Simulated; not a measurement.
# Ti2Sn: structure types compared

Which of 2 starting structures gives the lowest energy for Ti2Sn? Each is relaxed alike.

Computed with an electronic-structure code (DFT PBE, scalar-relativistic, plane waves, PAW, unless a step's input says otherwise).

## 1. The structure to begin with

It takes space group P6_3/mmc (No. 194, hexagonal). Conventional cell: a = 4.653 Å, b = 4.653 Å, c = 5.700 Å, α = 90.00°, β = 90.00°, γ = 120.00°. Ti (site symmetry -6m2) is surrounded by 5 Sn at 2.69 to 2.85 Å and 6 Ti at 3.04 Å. Ti (site symmetry -3m) is surrounded by 8 Ti at 2.85 to 3.04 Å and 6 Sn at 3.04 Å. Sn (site symmetry -6m2) is surrounded by 11 Ti at 2.69 to 3.04 Å.

As a file:

```xyz
6
Lattice="4.6530 0.0000 0.0000 -2.3265 4.0296 0.0000 0.0000 0.0000 5.7000" Properties=species:S:1:pos:R:3 pbc="T T T"
Ti    0.0000    2.6864    4.2750
Ti    2.3265    1.3432    1.4250
Ti    0.0000    0.0000    0.0000
Ti    0.0000    0.0000    2.8500
Sn    0.0000    2.6864    1.4250
Sn    2.3265    1.3432    4.2750
```

This is candidate A: structure reported for this formula (P6_3/mmc, No. 194).

## 2. A first look at the start (candidate A)

input.yaml reads:

```yaml
crystal:
  lattice:
    - [4.6530016438, 0.0, 0.0]
    - [-2.3265008219, 4.0296176274, 0.0]
    - [0.0, 0.0, 5.7]
  atoms:
    - { symbol: Ti, position: [0.3333333333, 0.6666666667, 0.75] }
    - { symbol: Ti, position: [0.6666666667, 0.3333333333, 0.25] }
    - { symbol: Ti, position: [0.0, 0.0, 0.0] }
    - { symbol: Ti, position: [0.0, 0.0, 0.5] }
    - { symbol: Sn, position: [0.3333333333, 0.6666666667, 0.25] }
    - { symbol: Sn, position: [0.6666666667, 0.3333333333, 0.75] }
basis:
  ecutwfc: 420
kpoints:
  mp_grid: { grid: [6, 6, 4] }
hamiltonian:
  xc: pbe
scf:
  occupations: { method: gaussian, width: 0.1 }
  lower_state_search: "off"
output:
  forces: true
  stress: true
  eigenvalues: true
```

Started as:

```bash
> dft run input.yaml --threads 1 --pin off --max-ram 2560MiB --backend cpu --events-out ev --progress --plain --runs-dir out
```

The program printed (excerpt; [...] marks lines left out):

```text
Warning: RAYON_NUM_THREADS=1 ignored (pool sized by the plan → 1); use --threads N
[...]
Pseudopotentials: kind: paw
Pseudopotential: Ti, paw, valence charge 12, recommended cutoff 420 eV (normal), Ti.paw
Pseudopotential: Sn, paw, valence charge 14, recommended cutoff 420 eV (normal), Sn.paw
Functional definition: PBE
[...]
Crystal: 6 atoms, lattice volume = 106.874 Å³
Basis set: ecut = 420 eV, 2125 PW (Γ), exchange–correlation on 64×64×80 points (8 copies of the dense FFT grid, shifted against one another)
Bands: 46, of which v1, the nominal top of the filled ones, is band 38 counted from 1 (37 counted from 0)
Symmetry: 24 space group operations
Space group: P63/mmc (ITA 194), of the structure as read, at distance tolerance 4.7e-5 Å
[...]
SCF converged after 6 iterations
Free energy (F): -22048.971348 eV
[...]
E sigma→0 (E₀):  -22048.962591 eV
Entropy (-TS):   -0.017513 eV (-2.919 meV/atom)
Fermi energy:    14.716984 eV
[...]
--- Forces (eV/Å), atoms counted from 1 ---
  atom   1  Ti     0.00000000    -0.00000000     0.00000000
  atom   2  Ti     0.00000000     0.00000000     0.00000000
  atom   3  Ti    -0.00000000    -0.00000000     0.00000000
  atom   4  Ti     0.00000000    -0.00000000     0.00000000
  atom   5  Sn     0.00000000    -0.00000000     0.00000000
  atom   6  Sn     0.00000000     0.00000000     0.00000000
[...]
--- Stress (GPa, compression-positive) ---
        6.634010      -0.000000       0.000000
       -0.000000       6.634010       0.000000
        0.000000       0.000000      -0.281048
  P = ⅓ Tr σ = 4.3290 GPa (43.290 kbar)
--- Band table (eV; the first three rows and the last of 21) ---
[...]
```

It took 3.2 s on 1 thread of Intel Xeon 6975P-C (Granite Rapids), shared host; peak memory 0.43 GiB.

From the probe: pressure 4.3 GPa, largest force 0.00 eV/Å, gap on this mesh 0.06 eV. With stress or forces this large, a rough relaxation on a coarse mesh goes ahead of the careful one.

## 3. Rough relaxation on the coarse mesh (candidate A)

Changes to input.yaml since step 2:

```diff
@@ -25 +25,6 @@
   eigenvalues: true
+relax:
+  adjacent_minimum: "off"
+  f_tol: 0.04
+  max_steps: 70
+  cell: { stress_tol: 0.4 }
```

Started as:

```bash
> dft run input.yaml --threads 1 --pin off --max-ram 2560MiB --backend cpu --events-out ev --progress --plain --runs-dir out
```

The program printed:

```text
Warning: RAYON_NUM_THREADS=1 ignored (pool sized by the plan → 1); use --threads N
Engine: dft, x86_64-unknown-linux-gnu
[... 4 set-up lines as earlier in the session ...]
  parameter kappa = 0.804
  parameter beta = 0.06672455060314922
  exchange = pbe_x(kappa = kappa, mu = beta*pi^2/3)
  correlation = pbe_c(beta = beta)
Crystal: 6 atoms, lattice volume = 106.874 Å³
Basis set: ecut = 420 eV, 2125 PW (Γ), exchange–correlation on 64×64×80 points (8 copies of the dense FFT grid, shifted against one another)
Bands: 46, of which v1, the nominal top of the filled ones, is band 38 counted from 1 (37 counted from 0)
[... 2 set-up lines as earlier in the session ...]
k-points: 21 of 144
Non-local potential: Ti, projectors of the file, l = 0: 3, l = 1: 2, l = 2: 3, l = 3: 1
Non-local potential: Sn, projectors of the file, l = 0: 2, l = 1: 2, l = 2: 2, l = 3: 2
PAW form: soft (Blöchl's): semilocal exchange-correlation on the pseudo side does not see the compensation charge
PAW one-centre angular grid: Ti, 590 points (default); XC on 64 Gauss nodes
PAW one-centre angular grid: Sn, 590 points (default); XC on 64 Gauss nodes
Initial density: superposition of atomic densities (neutral atoms: chi_scale 0, normalization atom), corrected by the library's trained network
Initial wavefunctions: pseudopotential atomic-orbital guess
Functional: x = pbe(κ = 0.804, μ = 0.2195149727645171), c = pbe(β = 0.06672455060314922)
SCF iter   1: F=—  HF=-22048.971334 eV  |F-HF|=—  |Δ(HF+E_count)|=         —  Δρ=3.45e-3  dr2=1.82e-2  ethr=1.77e-3  ⟨swp⟩=6.1  Hψ=3876  notcnv=0
preconditioner: auto → Kerker (q_TF=auto, 2.578 Å⁻¹)  [metal: Δε(μ)=0.063 eV  Ē_g=12.403 eV  σ=0.100 eV  W_gap=0.34  n_scr=22 (ndim 8)  ℏωp=23.8 eV  f_vac=0.000  D(μ)=3.49/eV (n_scr^D=22)]
SCF iter   2: F=—  HF=-22048.971312 eV  |F-HF|=—  |Δ(HF+E_count)|=   2.21e-5  Δρ=1.55e-3  dr2=2.59e-3  ethr=2.40e-5  ⟨swp⟩=2.0  Hψ=1264  notcnv=0
SCF iter   3: F=—  HF=-22048.971416 eV  |F-HF|=—  |Δ(HF+E_count)|=   1.04e-4  Δρ=4.33e-4  dr2=1.55e-4  ethr=3.41e-6  ⟨swp⟩=2.0  Hψ=1130  notcnv=0
SCF iter   4: F=—  HF=-22048.971425 eV  |F-HF|=—  |Δ(HF+E_count)|=   9.61e-6  Δρ=1.21e-4  dr2=1.32e-5  ethr=2.04e-7  ⟨swp⟩=2.3  Hψ=1551  notcnv=0
SCF iter   5: F=—  HF=-22048.971348 eV  |F-HF|=—  |Δ(HF+E_count)|=   7.74e-5  Δρ=3.04e-5  dr2=6.11e-7  ethr=1.74e-8  ⟨swp⟩=2.6  Hψ=1673  notcnv=0
SCF iter   6: F=-22048.971348 eV  HF=-22048.971348 eV  |F-HF|=2.65e-8  |Δ(HF+E_count)|=   1.57e-7  Δρ=7.99e-6  dr2=5.54e-8  ethr=1.32e-10  ⟨swp⟩=9.2  Hψ=3833  notcnv=0
SCF 1 converged in 6 iterations: F = -22048.971348 eV  dr2 = 5.54e-8
relax step   1: F+E_penalty+E_count = -22048.97134806 eV  Δ(F+E_penalty+E_count) = +0.000e0 eV  max|allowed force component| = 3.701e-17 eV/Å  Δτ_max = 0.0000 Å  P = +4.329 GPa  Ω = 106.874 Å³  (6 SCF iters, dr2 threshold 1.00e-7 eV, accepted)
Crystal: 6 atoms, lattice volume = 115.143 Å³
Basis set: ecut = 420 eV, 2257 PW (Γ), exchange–correlation on 64×64×80 points (8 copies of the dense FFT grid, shifted against one another)
Initial density: handed on by an earlier stage of this run
Initial wavefunctions: those handed on with the density
iter 1 solved again at ethr=9.44e-5 eV; its pass at ethr=3.10e-3 eV (dr2=7.17e-2 eV) is discarded
SCF iter   1: F=—  HF=-22048.993988 eV  |F-HF|=—  |Δ(HF+E_count)|=         —  Δρ=7.37e-3  dr2=7.86e-2  ethr=9.44e-5  ⟨swp⟩=2.0  Hψ=4977  notcnv=0
preconditioner: auto → Kerker (q_TF=auto, 2.546 Å⁻¹)  [metal: Δε(μ)=0.067 eV  Ē_g=12.319 eV  σ=0.100 eV  W_gap=0.36  n_scr=22 (ndim 8)  ℏωp=23.0 eV  f_vac=0.000  D(μ)=3.74/eV (n_scr^D=22)]
SCF iter   2: F=—  HF=-22048.979157 eV  |F-HF|=—  |Δ(HF+E_count)|=   1.48e-2  Δρ=4.16e-3  dr2=2.90e-2  ethr=9.44e-5  ⟨swp⟩=1.0  Hψ=966  notcnv=0
SCF iter   3: F=—  HF=-22048.970410 eV  |F-HF|=—  |Δ(HF+E_count)|=   8.75e-3  Δρ=8.70e-4  dr2=1.34e-3  ethr=3.81e-5  ⟨swp⟩=2.0  Hψ=1156  notcnv=0
SCF iter   4: F=—  HF=-22048.970067 eV  |F-HF|=—  |Δ(HF+E_count)|=   3.43e-4  Δρ=1.50e-4  dr2=1.61e-5  ethr=1.76e-6  ⟨swp⟩=2.8  Hψ=1625  notcnv=0
SCF iter   5: F=—  HF=-22048.969975 eV  |F-HF|=—  |Δ(HF+E_count)|=   9.24e-5  Δρ=5.85e-5  dr2=3.89e-6  ethr=2.12e-8  ⟨swp⟩=2.0  Hψ=1754  notcnv=0
SCF iter   6: F=-22048.969974 eV  HF=-22048.969974 eV  |F-HF|=1.20e-7  |Δ(HF+E_count)|=   5.84e-7  Δρ=1.44e-5  dr2=2.20e-7  ethr=7.89e-10  ⟨swp⟩=6.9  Hψ=5137  notcnv=0
SCF 2 converged in 6 iterations: F = -22048.969974 eV  dr2 = 2.20e-7
relax step   2: F+E_penalty+E_count = -22048.96997390 eV  Δ(F+E_penalty+E_count) = +1.374e-3 eV  max|allowed force component| = 2.621e-17 eV/Å  Δτ_max = 0.0000 Å  P = -4.334 GPa  Ω = 115.143 Å³  energy of the carried Pulay correction = -2.130e-3 eV  (6 SCF iters, dr2 threshold 6.00e-7 eV, accepted)
Crystal: 6 atoms, lattice volume = 110.975 Å³
Basis set: ecut = 420 eV, 2173 PW (Γ), exchange–correlation on 64×64×80 points (8 copies of the dense FFT grid, shifted against one another)
iter 1 solved again at ethr=1.73e-5 eV; its pass at ethr=3.10e-3 eV (dr2=1.31e-2 eV) is discarded
SCF iter   1: F=—  HF=-22049.066050 eV  |F-HF|=—  |Δ(HF+E_count)|=         —  Δρ=3.06e-3  dr2=1.36e-2  ethr=1.73e-5  ⟨swp⟩=1.6  Hψ=5164  notcnv=0
preconditioner: auto → Kerker (q_TF=auto, 2.561 Å⁻¹)  [metal: Δε(μ)=0.004 eV  Ē_g=12.241 eV  σ=0.100 eV  W_gap=0.03  n_scr=22 (ndim 8)  ℏωp=23.4 eV  f_vac=0.000  D(μ)=3.70/eV (n_scr^D=22)]
SCF iter   2: F=—  HF=-22049.063316 eV  |F-HF|=—  |Δ(HF+E_count)|=   2.73e-3  Δρ=1.80e-3  dr2=5.43e-3  ethr=1.73e-5  ⟨swp⟩=1.0  Hψ=966  notcnv=0
SCF iter   3: F=—  HF=-22049.061593 eV  |F-HF|=—  |Δ(HF+E_count)|=   1.72e-3  Δρ=3.35e-4  dr2=1.86e-4  ethr=7.15e-6  ⟨swp⟩=2.0  Hψ=1165  notcnv=0
SCF iter   4: F=—  HF=-22049.061455 eV  |F-HF|=—  |Δ(HF+E_count)|=   1.38e-4  Δρ=6.49e-5  dr2=2.76e-6  ethr=2.44e-7  ⟨swp⟩=2.1  Hψ=1421  notcnv=0
iter 5 did not close the SCF: its close was put off for the readings that it lacked (scf_convergence_deferred on its scf_iter line)
SCF iter   5: F=-22049.061456 eV  HF=-22049.061456 eV  |F-HF|=2.72e-7  |Δ(HF+E_count)|=   5.39e-7  Δρ=2.02e-5  dr2=4.23e-7  ethr=3.64e-9  ⟨swp⟩=2.0  Hψ=1728  notcnv=0
SCF iter   6: F=-22049.061456 eV  HF=-22049.061456 eV  |F-HF|=3.22e-8  |Δ(HF+E_count)|=   6.87e-8  Δρ=6.78e-6  dr2=4.70e-8  ethr=5.57e-10  ⟨swp⟩=4.8  Hψ=4185  notcnv=0
SCF 3 converged in 6 iterations: F = -22049.061456 eV  dr2 = 4.70e-8
relax step   3: F+E_penalty+E_count = -22049.06145587 eV  Δ(F+E_penalty+E_count) = -9.148e-2 eV  max|allowed force component| = 7.889e-30 eV/Å  Δτ_max = 0.0000 Å  P = -0.533 GPa  Ω = 110.975 Å³  energy of the carried Pulay correction = -1.088e-3 eV  (6 SCF iters, dr2 threshold 6.00e-7 eV, accepted)
Crystal: 6 atoms, lattice volume = 110.462 Å³
iter 1 solved again at ethr=1.49e-7 eV; its pass at ethr=3.10e-3 eV (dr2=1.13e-4 eV) is discarded
SCF iter   1: F=—  HF=-22049.062713 eV  |F-HF|=—  |Δ(HF+E_count)|=         —  Δρ=2.76e-4  dr2=1.63e-4  ethr=1.49e-7  ⟨swp⟩=3.1  Hψ=4791  notcnv=0
preconditioner: auto → Kerker (q_TF=auto, 2.563 Å⁻¹)  [metal: Δε(μ)=0.007 eV  Ē_g=12.298 eV  σ=0.100 eV  W_gap=0.04  n_scr=22 (ndim 8)  ℏωp=23.4 eV  f_vac=0.000  D(μ)=3.63/eV (n_scr^D=22)]
SCF iter   2: F=—  HF=-22049.062589 eV  |F-HF|=—  |Δ(HF+E_count)|=   1.24e-4  Δρ=1.73e-4  dr2=6.44e-5  ethr=1.49e-7  ⟨swp⟩=2.0  Hψ=1064  notcnv=0
SCF iter   3: F=—  HF=-22049.062568 eV  |F-HF|=—  |Δ(HF+E_count)|=   2.14e-5  Δρ=3.26e-5  dr2=1.97e-6  ethr=8.48e-8  ⟨swp⟩=2.0  Hψ=1185  notcnv=0
iter 4 did not close the SCF: its close was put off for the readings that it lacked (scf_convergence_deferred on its scf_iter line)
SCF iter   4: F=-22049.062567 eV  HF=-22049.062567 eV  |F-HF|=2.82e-8  |Δ(HF+E_count)|=   6.61e-7  Δρ=9.07e-6  dr2=7.69e-8  ethr=2.59e-9  ⟨swp⟩=2.0  Hψ=1408  notcnv=0
iter 5 did not close the SCF: its close was put off for the readings that it lacked (scf_convergence_deferred on its scf_iter line)
SCF iter   5: F=-22049.062567 eV  HF=-22049.062567 eV  |F-HF|=6.57e-9  |Δ(HF+E_count)|=   2.34e-9  Δρ=3.05e-6  dr2=8.05e-9  ethr=1.01e-10  ⟨swp⟩=2.0  Hψ=1576  notcnv=0
SCF iter   6: F=-22049.062567 eV  HF=-22049.062567 eV  |F-HF|=5.46e-11  |Δ(HF+E_count)|=   1.62e-9  Δρ=7.53e-7  dr2=5.68e-10  ethr=1.06e-11  ⟨swp⟩=1.3  Hψ=2798  notcnv=0
SCF 4 converged in 6 iterations: F = -22049.062567 eV  dr2 = 5.68e-10
relax step   4: F+E_penalty+E_count = -22049.06256711 eV  Δ(F+E_penalty+E_count) = -1.111e-3 eV  max|allowed force component| = 3.701e-17 eV/Å  Δτ_max = 0.0000 Å  P = -0.005 GPa  Ω = 110.462 Å³  energy of the carried Pulay correction = -9.603e-4 eV  (6 SCF iters, dr2 threshold 6.00e-7 eV, accepted)
Initial wavefunctions: pseudopotential atomic-orbital guess (no wavefunctions were taken with the density)
iter 1 solved again at ethr=2.47e-7 eV; its pass at ethr=3.10e-3 eV (dr2=1.88e-4 eV) is discarded
SCF iter   1: F=—  HF=-22049.063428 eV  |F-HF|=—  |Δ(HF+E_count)|=         —  Δρ=2.08e-4  dr2=1.22e-6  ethr=2.47e-7  ⟨swp⟩=3.7  Hψ=6382  notcnv=0
preconditioner: auto → Kerker (q_TF=auto, 2.563 Å⁻¹)  [metal: Δε(μ)=0.008 eV  Ē_g=12.305 eV  σ=0.100 eV  W_gap=0.05  n_scr=22 (ndim 8)  ℏωp=23.4 eV  f_vac=0.000  D(μ)=3.63/eV (n_scr^D=22)]
SCF iter   2: F=—  HF=-22049.063428 eV  |F-HF|=—  |Δ(HF+E_count)|=   2.02e-7  Δρ=1.06e-4  dr2=3.12e-7  ethr=1.60e-9  ⟨swp⟩=2.2  Hψ=1345  notcnv=0
iter 3 did not close the SCF: its close was put off for the readings that it lacked (scf_convergence_deferred on its scf_iter line)
SCF iter   3: F=-22049.063461 eV  HF=-22049.063461 eV  |F-HF|=8.26e-8  |Δ(HF+E_count)|=   3.35e-5  Δρ=5.70e-6  dr2=2.89e-9  ethr=4.10e-10  ⟨swp⟩=2.0  Hψ=1113  notcnv=0
iter 4 did not close the SCF: its close was put off for the readings that it lacked (scf_convergence_deferred on its scf_iter line)
SCF iter   4: F=-22049.063461 eV  HF=-22049.063461 eV  |F-HF|=6.15e-10  |Δ(HF+E_count)|=   8.20e-8  Δρ=8.01e-7  dr2=3.13e-10  ethr=3.81e-12  ⟨swp⟩=2.8  Hψ=1773  notcnv=0
iter 5 did not close the SCF: its close was put off for the readings that it lacked (scf_convergence_deferred on its scf_iter line)
SCF iter   5: F=-22049.063461 eV  HF=-22049.063461 eV  |F-HF|=3.64e-11  |Δ(HF+E_count)|=  6.77e-10  Δρ=2.65e-7  dr2=3.78e-11  ethr=1.00e-12  ⟨swp⟩=2.1  Hψ=1185  notcnv=0
SCF iter   6: F=-22049.063461 eV  HF=-22049.063461 eV  |F-HF|=0.00e0  |Δ(HF+E_count)|=  5.82e-11  Δρ=4.13e-8  dr2=1.29e-12  ethr=1.00e-12  ⟨swp⟩=2.4  Hψ=2332  notcnv=0
SCF 5 converged in 6 iterations: F = -22049.063461 eV  dr2 = 1.29e-12
relax step   5: F+E_penalty+E_count = -22049.06346140 eV  Δ(F+E_penalty+E_count) = -8.943e-4 eV  max|allowed force component| = 5.628e-17 eV/Å  Δτ_max = 0.0000 Å  P = -0.009 GPa  Ω = 110.462 Å³  stress off target by 1.35e-2 GPa  SCF on the basis re-selected at this cell (its energy is not comparable with the rows above)  (6 SCF iters)
basis re-selected at this cell: Δ(F+E_penalty+E_count) = -8.943e-4 eV, ΔP = -0.004 GPa vs the last step (what re-selecting the basis moved, of the pressure what is left beyond the Pulay correction that the steps carried, after the strain that the cell walked since its last selection, with what the two solves' SCF thresholds leave and, on support functions, any second-order correction that the steps lacked; it is no measure of the basis error at this ecutwfc). This SCF's stress stands 1.35e-2 GPa from its target on what of the cell is left free (relax.cell.stress_tol is 4.00e-1 GPa) and its largest allowed force component is 5.63e-17 eV/Å (relax.f_tol is 4.00e-2 eV/Å): within both
SCF converged after 6 iterations
Free energy (F): -22049.063461 eV
Harris-Foulkes:  -22049.063461 eV  (|F-HF|=0.00e0)
Internal energy: -22049.045310 eV  (E = F + TS)
E sigma→0 (E₀):  -22049.054386 eV
Entropy (-TS):   -0.018152 eV (-3.025 meV/atom)
Fermi energy:    14.145298 eV
--- Per-component energies (eV) ---
  E_band       = -670.265251
  E_kinetic    = 1469.696385
  E_local      = -4524.815579  (includes V_loc(G=0)·N_el)
  E_nonlocal   = -27.385845
  E_hartree    = 2250.597315
  E_xc         = -1156.243098
  E_vxc        = -682.438787  (∫ρ·V_xc dr)
  E_paw        = -12470.948186  (= ΣΔE_a)
  E_vpaw       = -1406.516566  (= ΣTr[D̂ρ^β])
  E_aug_tail   = 0.000494  (compensation charges beyond the density's cutoff)
  E_ewald      = -7589.946796
  E_smearing   = -0.018152  (= −TS)
  E_closure    = -0.000000  (closes the sum)
  Σ components = -22049.063461   (vs F -22049.063461, Δ=0.00e0)
--- Forces (eV/Å), atoms counted from 1 ---
  atom   1  Ti     0.00000000    -0.00000000     0.00000000
  atom   2  Ti     0.00000000     0.00000000     0.00000000
  atom   3  Ti    -0.00000000     0.00000000     0.00000000
  atom   4  Ti    -0.00000000    -0.00000000     0.00000000
  atom   5  Sn    -0.00000000    -0.00000000     0.00000000
  atom   6  Sn     0.00000000     0.00000000     0.00000000
  max |Σ_I F_I| component: 1.39e-17 eV/Å
--- Stress (GPa, compression-positive) ---
       -0.013517      -0.000000       0.000000
       -0.000000      -0.013517       0.000000
        0.000000       0.000000       0.000086
  P = ⅓ Tr σ = -0.0090 GPa (-0.090 kbar)
--- Band table (eV; the first three rows and the last of 21) ---
  k-point 0: bands = ["-42.8145", "-42.8065", "-42.6471", "-42.5964", "-19.2430", "-19.2200", "-19.1114", "-19.1114", "-19.0708", "-19.0535", "-19.0535", "-18.9051", "-18.9051", "-18.8900", "-18.8900", "-18.6119", "-7.0349", "-7.0324", "-6.9835", "-6.9835", "-6.9556", "-6.9556", "-6.9514", "-6.9514", "-6.9394", "-6.9394", "4.2182", "7.0756", "9.9953", "10.9649", "10.9649", "12.2956", "12.2956", "12.7543", "13.0039", "13.0039", "13.2402", "13.2402", "15.0030", "15.0030", "15.2881", "15.4982", "16.0289", "16.0289", "16.2520", "16.2520"]
  k-point 1: bands = ["-42.8131", "-42.8075", "-42.6399", "-42.6040", "-19.2418", "-19.2254", "-19.1031", "-19.1031", "-19.0623", "-19.0623", "-19.0047", "-18.9027", "-18.9027", "-18.8921", "-18.8921", "-18.6805", "-7.0268", "-7.0250", "-6.9788", "-6.9788", "-6.9594", "-6.9594", "-6.9496", "-6.9496", "-6.9408", "-6.9408", "4.5245", "6.4685", "10.4853", "11.0480", "11.0480", "11.8459", "11.8459", "12.7873", "13.3309", "13.3309", "13.3450", "13.3450", "14.3596", "15.2252", "15.2252", "15.5708", "16.0492", "16.0492", "16.1391", "16.1391"]
  k-point 2: bands = ["-42.8100", "-42.8100", "-42.6222", "-42.6222", "-19.2356", "-19.2356", "-19.0830", "-19.0830", "-19.0830", "-19.0830", "-18.8972", "-18.8972", "-18.8972", "-18.8972", "-18.8439", "-18.8439", "-7.0181", "-7.0181", "-6.9686", "-6.9686", "-6.9686", "-6.9686", "-6.9451", "-6.9451", "-6.9451", "-6.9451", "5.3709", "5.3709", "11.3334", "11.3334", "11.3334", "11.3334", "11.6653", "11.6653", "13.4810", "13.4810", "13.4810", "13.4810", "14.7409", "14.7409", "15.7599", "15.7599", "15.7599", "15.7599", "16.1267", "16.1267"]
  k-point 20: bands = ["-42.8074", "-42.8074", "-42.6246", "-42.6246", "-19.2547", "-19.2547", "-19.0934", "-19.0934", "-19.0697", "-19.0697", "-18.9335", "-18.9335", "-18.8685", "-18.8685", "-18.8234", "-18.8234", "-7.0127", "-7.0127", "-6.9663", "-6.9663", "-6.9638", "-6.9638", "-6.9596", "-6.9596", "-6.9574", "-6.9574", "6.4635", "6.4635", "9.6219", "9.6219", "10.5582", "10.5582", "12.3212", "12.3212", "13.8045", "13.8045", "13.8197", "13.8197", "14.2646", "14.2646", "14.8024", "14.8024", "15.5036", "15.5036", "15.7442", "15.7442"]
--- Relaxed structure (4 steps of the walk, 4 accepted, 1 SCFs on fresh bases) ---
  F+E_penalty+E_count = -22049.06346140 eV   max|allowed force component| = 5.628e-17 eV/Å   (the final SCF, on the basis selected at the relaxed cell)
  cell:  # Å, volume = 110.4623 Å³
    - [4.752174637966191, 0.0, 0.0]
    - [-2.3760873189830956, 4.115503959698838, 0.0]
    - [0.0, 0.0, 5.64805344669807]
  atoms:
    - { symbol: Ti, position: [0.33333333333333337, 0.6666666666666667, 0.7500000000000001] }
    - { symbol: Ti, position: [0.6666666666666667, 0.33333333333333337, 0.25] }
    - { symbol: Ti, position: [-1.4020143256891862e-35, 3.7567528412512126e-35, -6.56993645746133e-36] }
    - { symbol: Ti, position: [-1.4106789505106558e-35, 3.8687708718572677e-35, 0.5] }
    - { symbol: Sn, position: [0.33333333333333337, 0.6666666666666667, 0.25] }
    - { symbol: Sn, position: [0.6666666666666667, 0.33333333333333337, 0.7500000000000001] }
```

Run time: 26 s. Hardware: 1 thread of Intel Xeon 6975P-C (Granite Rapids), shared host; peak memory 0.45 GiB.

Relaxation path:

| step | energy from step 1 (eV/cell) | largest force component (eV/Å) | pressure (GPa) | volume (Å³) |
| --- | --- | --- | --- | --- |
| 1 | 0.0000 | 0.0000 | 4.33 | 106.87 |
| 2 | 0.0014 | 0.0000 | -4.33 | 115.14 |
| 3 | -0.0901 | 0.0000 | -0.53 | 110.98 |
| 4 | -0.0912 | 0.0000 | 0.00 | 110.46 |
| 5 | -0.0921 | 0.0000 | -0.01 | 110.46 |

Step 1 is the start. Step 5 repeats the geometry before it on a plane-wave basis chosen anew for that cell, so its energy need not be comparable with the rows above. The walk judges its steps with a correction for the finite basis (Pulay term) that this column leaves out, so accepted steps can climb here and lower ones be refused.

|  | before | after | change |
| --- | --- | --- | --- |
| a (Å) | 4.653 | 4.752 | +2.1 % |
| b (Å) | 4.653 | 4.752 | +2.1 % |
| c (Å) | 5.700 | 5.648 | -0.9 % |
| volume (Å³/atom) | 17.81 | 18.41 | +3.4 % |
| shortest distance (Å) | 2.686 | 2.744 | +2.1 % |
| space group (0.01 Å) | P6_3/mmc | P6_3/mmc | same |

The run keeps the 24 symmetry operations of the start, so it could not have lowered the symmetry.

(Part 1 of 4 ends here.)
